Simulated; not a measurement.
# Cl₂ on a Si(110) slab cut from the Fd-3m phase: a line through an energy map

Aim: follow the energy of Cl₂ on a Si(110) slab cut from the Fd-3m phase (12 atoms of substrate and one adsorbate in a 2 × 1 cell) along one coordinate, distance Cl13-Cl14, with the other held at height of the Cl2 axis above the plane of Si9 = 2.60 Å.

Method: DFT PBE, scalar-relativistic, plane waves, PAW.

**1. The system as given**

It takes space group Pm (No. 6, monoclinic). Conventional cell: a = 5.470 Å, b = 7.735 Å, c = 21.724 Å, α = 90.00°, β = 90.00°, γ = 90.00°. Around Si (site symmetry 1) lie 3 Si at 2.34 to 2.37 Å. Si (site symmetry m) has 3 Si at 2.34 to 2.37 Å in its first shell of neighbours. Si (site symmetry m) has 4 Si at 2.33 to 2.35 Å in its first shell of neighbours. Si (site symmetry 1) has 4 Si at 2.33 to 2.35 Å in its first shell of neighbours. Si (site symmetry 1) has 3 Si at 2.31 to 2.33 Å in its first shell of neighbours. Around Si (site symmetry m) lie 3 Si at 2.31 to 2.33 Å and 1 Cl at 2.62 Å. Only part of the 11 independent sites is listed.

As a file:

```
Si Cl
1.0
     7.73507    0.00000    0.00000
     0.00000    5.46952    0.00000
     0.00000    0.00000   21.72384
Si Cl
12 2
Direct
  0.25000 0.00000 0.18413
  0.75000 0.00000 0.18413
  0.00000 0.25000 0.18413
  0.50000 0.25000 0.18413
  0.00000 0.50244 0.27104
  0.50000 0.50244 0.27104
  0.25000 0.74756 0.27104
  0.75000 0.74756 0.27104
  0.25000 0.00986 0.35555
  0.75000 0.00986 0.35555
  0.00000 0.24014 0.35555
  0.50000 0.24014 0.35555
  0.00000 0.83617 0.47523
  0.00000 0.18355 0.47523
```

This is the geometry of the first run shown, built on a cell relaxed beforehand with the same method.

**2. Plan of the line**

Atoms count from 1 in the order of the input.

Cl2 lies flat over one site of a rigid substrate while its bond length and height are varied.

- distance Cl13-Cl14: 8 values from 1.900 to 3.408 Å
- height of the Cl2 axis above the plane of Si9: 8 values from 0.80 to 3.60 Å

Nothing else is relaxed. Points are written as (first, second).

**3. The run at (1.900 Å, 2.60 Å)**

The cell repeats along c, and a dipole correction in the vacuum removes the field between the copies.

File input.yaml:

```yaml
crystal:
  lattice:
    - [7.7350714036, 0.0, 0.0]
    - [0.0, 5.4695214425, 0.0]
    - [0.0, 0.0, 21.7238418972]
  atoms:
    - { symbol: Si, position: [0.25, 0.0, 0.1841294933] }
    - { symbol: Si, position: [0.75, 0.0, 0.1841294933] }
    - { symbol: Si, position: [0.0, 0.25, 0.1841294933] }
    - { symbol: Si, position: [0.5, 0.25, 0.1841294933] }
    - { symbol: Si, position: [0.0, 0.5024402289, 0.2710384085] }
    - { symbol: Si, position: [0.5, 0.5024402289, 0.2710384085] }
    - { symbol: Si, position: [0.25, 0.7475597711, 0.2710384085] }
    - { symbol: Si, position: [0.75, 0.7475597711, 0.2710384085] }
    - { symbol: Si, position: [0.25, 0.0098635104, 0.3555467736] }
    - { symbol: Si, position: [0.75, 0.0098635104, 0.3555467736] }
    - { symbol: Si, position: [0.0, 0.2401364896, 0.3555467736] }
    - { symbol: Si, position: [0.5, 0.2401364896, 0.3555467736] }
    - { symbol: Cl, position: [0.0, 0.836173726, 0.4752309442] }
    - { symbol: Cl, position: [0.0, 1.1835532948, 0.4752309442] }
basis:
  ecutwfc: 420
kpoints:
  mp_grid: { grid: [4, 5, 1] }
hamiltonian:
  xc: pbe
  pseudopotentials: { kind: paw, paw: { folder: soft_1 } }
scf:
  occupations: { method: gaussian, width: 0.05 }
output:
  forces: true
  eigenvalues: true
efield:
  axis: 3
  dipole_correction: true
  ramp_width: 0.04
```

Started as:

```sh
> dft run input.yaml --threads 1 --pin off --max-ram 3072MiB --backend cpu --events-out ev --progress --plain --runs-dir out
```

Log, cut to the lines that bear on the results:

```text
Warning: RAYON_NUM_THREADS=1 ignored (pool sized by the plan → 1); use --threads N
[...]
Pseudopotentials: kind: paw
Pseudopotential: Si, paw, valence charge 4, recommended cutoff 420 eV (normal), <dir>
Pseudopotential: Cl, paw, valence charge 7, recommended cutoff 420 eV (normal), <dir>
Functional definition: PBE
[...]
Crystal: 14 atoms, lattice volume = 919.074 Å³
Basis set: ecut = 420 eV, 17947 PW (Γ), exchange–correlation on 108×80×300 points (8 copies of the dense FFT grid, shifted against one another)
Bands: 45, of which v1, the nominal top of the filled ones, is band 31 counted from 1 (30 counted from 0)
Symmetry: 2 space group operations
Space group: Pm (ITA 6), of the structure as read, at distance tolerance 9.7e-5 Å
k-points: 9 of 20 (time reversal used)
[...]
SCF iter   1: F=—  HF=-9782.491887 eV  |F-HF|=—  |Δ(HF+E_count)|=         —  Δρ=2.51e-2  dr2=1.21e1  ethr=3.10e-3  p=-0.000 e·Å  D=-2.40e-8 V/Å  ΔV_dip=0.00 eV  dr2_dipole=8.17e-1  V_vac-E_F(+/−)=6.20/6.20 eV  ⟨swp⟩=9.4  Hψ=2668  notcnv=0  defer=11
[...]
SCF iter  13: F=-9779.884033 eV  HF=-9779.884033 eV  |F-HF|=2.22e-8  |Δ(HF+E_count)|=  7.71e-10  Δρ=1.18e-6  dr2=3.71e-8  ethr=1.61e-10  p=0.057 e·Å  D=1.13e-2 V/Å  ΔV_dip=-0.24 eV  dr2_dipole=3.58e-9  V_vac-E_F(+/−)=4.52/4.77 eV  ⟨swp⟩=20.4  Hψ=2915  notcnv=0
[...]
SCF converged after 13 iterations
Free energy (F): -9779.884033 eV
[...]
E sigma→0 (E₀):  -9779.878900 eV
Entropy (-TS):   -0.010265 eV (-0.733 meV/atom)
Fermi energy:    -1.319749 eV
Dipole field:    D = 0.011310 V/Å  (p = 0.057445 e·Å, saw-weighted, corrected)
Work function:   Φ+ = 4.5228 eV   Φ− = 4.7685 eV
Levels:          The Fermi level and band energies are counted from a zero that moves with the ramp; work functions are not
[...]
--- Forces (eV/Å), atoms counted from 1 ---
  atom   1  Si     0.15214421     0.59080377     0.12154505
  atom   2  Si    -0.15214421     0.59080377     0.12154505
  atom   3  Si     0.00000000    -0.39684975     0.08270195
  atom   4  Si     0.00000000    -0.62963344    -0.11296767
  atom   5  Si     0.00000000     0.20474140    -0.15626419
  atom   6  Si     0.00000000     0.07410899    -0.01900494
  atom   7  Si     0.05029535    -0.05524578     0.04436170
  atom   8  Si    -0.05029535    -0.05524578     0.04436170
[...]
--- Band table (eV; the first three rows and the last of 9) ---
[...]
```

Run time: 35 s. Hardware: 1 thread of Arm Neoverse V2, shared host; peak memory 0.81 GiB.

This gives work function 4.52 eV (top face), 4.77 eV (bottom face); dipole along +c 0.057 e·Å per cell.

**4. Variant: ecutwfc 36.7 Ry, xc revpbe**

input.yaml, as its differences from that of step 3:

```diff
@@ -21,3 +21,3 @@
 basis:
-  ecutwfc: 420
+  ecutwfc: "36.7 Ry"
 kpoints:
@@ -25,3 +25,3 @@
 hamiltonian:
-  xc: pbe
+  xc: revpbe
   pseudopotentials: { kind: paw, paw: { folder: soft_1 } }
```

Started as:

```sh
> dft run input.yaml --threads 1 --pin off --max-ram 3072MiB --backend cpu --events-out ev --progress --plain --runs-dir out
```

Log, cut to the lines that bear on the results:

```text
Warning: RAYON_NUM_THREADS=1 ignored (pool sized by the plan → 1); use --threads N
[...]
Pseudopotentials: kind: paw
Pseudopotential: Si, paw, valence charge 4, recommended cutoff 420 eV (normal), <dir>
Pseudopotential: Cl, paw, valence charge 7, recommended cutoff 420 eV (normal), <dir>
Functional definition: revPBE
[...]
Crystal: 14 atoms, lattice volume = 919.074 Å³
Basis set: ecut = 499.3289376138798 eV, 23245 PW (Γ), exchange–correlation on 120×80×320 points (8 copies of the dense FFT grid, shifted against one another)
Bands: 45, of which v1, the nominal top of the filled ones, is band 31 counted from 1 (30 counted from 0)
Symmetry: 2 space group operations
Space group: Pm (ITA 6), of the structure as read, at distance tolerance 9.7e-5 Å
k-points: 9 of 20 (time reversal used)
[...]
SCF converged after 13 iterations
Free energy (F): -9812.275408 eV
[...]
E sigma→0 (E₀):  -9812.270231 eV
Entropy (-TS):   -0.010354 eV (-0.740 meV/atom)
Fermi energy:    -1.230092 eV
Dipole field:    D = 0.013343 V/Å  (p = 0.067771 e·Å, saw-weighted, corrected)
Work function:   Φ+ = 4.4032 eV   Φ− = 4.6930 eV
Levels:          The Fermi level and band energies are counted from a zero that moves with the ramp; work functions are not
[...]
--- Forces (eV/Å), atoms counted from 1 ---
  atom   1  Si     0.15347207     0.57862523     0.06036436
  atom   2  Si    -0.15347207     0.57862523     0.06036436
  atom   3  Si     0.00000000    -0.38149447     0.02410534
  atom   4  Si     0.00000000    -0.62002980    -0.18048934
  atom   5  Si     0.00000000     0.21275095    -0.16279868
  atom   6  Si     0.00000000     0.07932669    -0.01526708
  atom   7  Si     0.05007084    -0.06206770     0.04184035
  atom   8  Si    -0.05007084    -0.06206770     0.04184035
[...]
--- Band table (eV; the first three rows and the last of 9) ---
[...]
```

It took 42 s on 1 thread of Arm Neoverse V2, shared host; peak memory 0.96 GiB.

| run | ending | energy change | gap (eV) | force (eV/Å) | cycles | time |
| --- | --- | --- | --- | --- | --- | --- |
| step 3 | converged | - | 0.00 | 4.48 | 13 | 35 s |
| variant | converged | not comparable | 0.00 | 4.53 | 13 | 42 s |

After a change of functional the difference of the totals has no physical meaning; the largest force goes from 4.48 to 4.53 eV/Å. The cutoff changed too.

**5. Grid point (2.000 Å, 2.60 Å)**

input.yaml, as its differences from that of step 3:

```diff
@@ -18,4 +18,4 @@
     - { symbol: Si, position: [0.5, 0.2401364896, 0.3555467736] }
-    - { symbol: Cl, position: [0.0, 0.836173726, 0.4752309442] }
-    - { symbol: Cl, position: [0.0, 1.1835532948, 0.4752309442] }
+    - { symbol: Cl, position: [0.0, 0.8270321584, 0.4752309442] }
+    - { symbol: Cl, position: [0.0, 1.1926948624, 0.4752309442] }
 basis:
```

Started as:

```sh
> dft run input.yaml --threads 1 --pin off --max-ram 3072MiB --backend cpu --events-out ev --progress --plain --runs-dir out
```

Log, cut to the lines that bear on the results:

```text
[...]
SCF converged after 13 iterations
Free energy (F): -9780.269309 eV
[...]
E sigma→0 (E₀):  -9780.264023 eV
Entropy (-TS):   -0.010572 eV (-0.755 meV/atom)
Fermi energy:    -1.539620 eV
Dipole field:    D = -0.012191 V/Å  (p = -0.061919 e·Å, saw-weighted, corrected)
Work function:   Φ+ = 5.0603 eV   Φ− = 4.7955 eV
Levels:          The Fermi level and band energies are counted from a zero that moves with the ramp; work functions are not
[...]
--- Forces (eV/Å), atoms counted from 1 ---
  atom   1  Si     0.15571008     0.59351973     0.11616963
  atom   2  Si    -0.15571008     0.59351973     0.11616963
  atom   3  Si     0.00000000    -0.38597544     0.05017840
  atom   4  Si     0.00000000    -0.62625262    -0.13153505
  atom   5  Si     0.00000000     0.21127928    -0.15628938
  atom   6  Si     0.00000000     0.03698763    -0.03130741
  atom   7  Si     0.03969287    -0.03118070     0.05199665
  atom   8  Si    -0.03969287    -0.03118070     0.05199665
[...]
--- Band table (eV; the first three rows and the last of 9) ---
[...]
```

Run time: 36 s. Hardware: 1 thread of Arm Neoverse V2, shared host; peak memory 0.81 GiB.

This gives work function 5.06 eV (top face), 4.80 eV (bottom face); dipole along +c -0.062 e·Å per cell.

**6. The run at (2.125 Å, 2.60 Å)**

input.yaml, as its differences from that of step 5:

```diff
@@ -18,4 +18,4 @@
     - { symbol: Si, position: [0.5, 0.2401364896, 0.3555467736] }
-    - { symbol: Cl, position: [0.0, 0.8270321584, 0.4752309442] }
-    - { symbol: Cl, position: [0.0, 1.1926948624, 0.4752309442] }
+    - { symbol: Cl, position: [0.0, 0.8156051989, 0.4752309442] }
+    - { symbol: Cl, position: [0.0, 1.2041218219, 0.4752309442] }
 basis:
@@ -32,2 +32,6 @@
   eigenvalues: true
+  write_density: true
+  write_potential: true
+  elf: true
+  volumetric_format: npy
 efield:
```

Started as:

```sh
> dft run input.yaml --threads 1 --pin off --max-ram 3072MiB --backend cpu --events-out ev --progress --plain --runs-dir out
```

Log, cut to the lines that bear on the results:

```text
Warning: RAYON_NUM_THREADS=1 ignored (pool sized by the plan → 1); use --threads N
[...]
Pseudopotentials: kind: paw
Pseudopotential: Si, paw, valence charge 4, recommended cutoff 420 eV (normal), <dir>
Pseudopotential: Cl, paw, valence charge 7, recommended cutoff 420 eV (normal), <dir>
Functional definition: PBE
[...]
Crystal: 14 atoms, lattice volume = 919.074 Å³
Basis set: ecut = 420 eV, 17947 PW (Γ), exchange–correlation on 108×80×300 points (8 copies of the dense FFT grid, shifted against one another)
Bands: 45, of which v1, the nominal top of the filled ones, is band 31 counted from 1 (30 counted from 0)
Symmetry: 2 space group operations
Space group: Pm (ITA 6), of the structure as read, at distance tolerance 9.7e-5 Å
k-points: 9 of 20 (time reversal used)
[...]
SCF iter   1: F=—  HF=-9782.634602 eV  |F-HF|=—  |Δ(HF+E_count)|=         —  Δρ=2.56e-2  dr2=1.22e1  ethr=3.10e-3  p=-0.000 e·Å  D=-2.40e-8 V/Å  ΔV_dip=0.00 eV  dr2_dipole=8.16e-1  V_vac-E_F(+/−)=6.21/6.21 eV  ⟨swp⟩=9.8  Hψ=2624  notcnv=0  defer=8
[...]
WARN: The output density's exchange-correlation potential varies sharply where the density is thin. Do not read a vacuum level from v_tot or v_xc, or from such a field of the output density. On a cell that repeats whose density bears no net charge and no dipole along the vacuum's axis use [...]
SCF converged after 12 iterations
Free energy (F): -9780.644660 eV
[...]
E sigma→0 (E₀):  -9780.638152 eV
Entropy (-TS):   -0.013017 eV (-0.930 meV/atom)
Fermi energy:    -1.770014 eV
Dipole field:    D = -0.035630 V/Å  (p = -0.180970 e·Å, saw-weighted, corrected)
Work function:   Φ+ = 5.6082 eV   Φ− = 4.8341 eV
Levels:          The Fermi level and band energies are counted from a zero that moves with the ramp; work functions are not
[...]
--- Forces (eV/Å), atoms counted from 1 ---
  atom   1  Si     0.14048709     0.60107856     0.10416342
  atom   2  Si    -0.14048709     0.60107856     0.10416342
  atom   3  Si     0.00000000    -0.39091755    -0.01144134
  atom   4  Si     0.00000000    -0.62910969    -0.15472891
  atom   5  Si     0.00000000     0.21904927    -0.13700914
  atom   6  Si     0.00000000    -0.00032931    -0.03577889
  atom   7  Si     0.02517752    -0.01626611     0.05115741
  atom   8  Si    -0.02517752    -0.01626611     0.05115741
[...]
--- Band table (eV; the first three rows and the last of 9) ---
[...]
```

Run time: 53 s. Hardware: 1 thread of Arm Neoverse V2, shared host; peak memory 0.83 GiB.

Read from this run: work function 5.61 eV (top face), 4.83 eV (bottom face); dipole along +c -0.181 e·Å per cell.

Density in a lattice plane of the grid's cell (edges 5.47 and 21.72 Å, at 0.000 of the third edge), which holds Si and Cl.

Ten even steps from ' ' (0.00 e/Å³) to '@' (1.76 e/Å³):
```
            
            
            
            
            
            
            
            
            
::%%==  --@@
::@@==  ::@@
  ....      
  ....      
    ::....  
    ::....  
  ..::..    
  ....      
            
            
            
```
Columns run along the first of these edges and rows up along the second, over one cell in 6 and 20 even steps from the bottom left corner. Atoms in the plane (fractional): Si at (0.25, 0.18), Si at (0.50, 0.27), Si at (0.24, 0.36), Cl at (0.82, 0.48), Cl at (0.20, 0.48).

ELF in the same plane.

Values, 12 rows by 6 columns:
```
0.00 0.00 0.00 0.00 0.00 0.00
0.00 0.00 0.00 0.00 0.00 0.00
0.00 0.00 0.00 0.00 0.00 0.00
0.00 0.00 0.00 0.00 0.00 0.00
0.00 0.02 0.03 0.00 0.03 0.08
0.40 0.80 0.84 0.07 0.79 0.83
0.06 0.47 0.42 0.07 0.34 0.64
0.34 0.33 0.83 0.77 0.14 0.03
0.07 0.37 0.85 0.43 0.55 0.09
0.35 0.45 0.77 0.80 0.04 0.04
0.01 0.11 0.40 0.22 0.01 0.00
0.00 0.00 0.00 0.00 0.00 0.00
```
Columns run along the first of these edges and rows up along the second, over one cell in 6 and 12 even steps from the bottom left corner. Atoms in the plane (fractional): Si at (0.25, 0.18), Si at (0.50, 0.27), Si at (0.24, 0.36), Cl at (0.82, 0.48), Cl at (0.20, 0.48).

Both are smooth fields of the valence electrons: close to the nuclei they are not physical.

The highest ELF values outside the cores: 0.95 on the Si–Si line, 1.1 Å from Si; 0.93 beside Si, off the lines to its neighbours, 1.1 Å from Si; 0.92 beside Cl, off the lines to its neighbours, 0.8 Å from Cl.

[end of part 1 of 2]
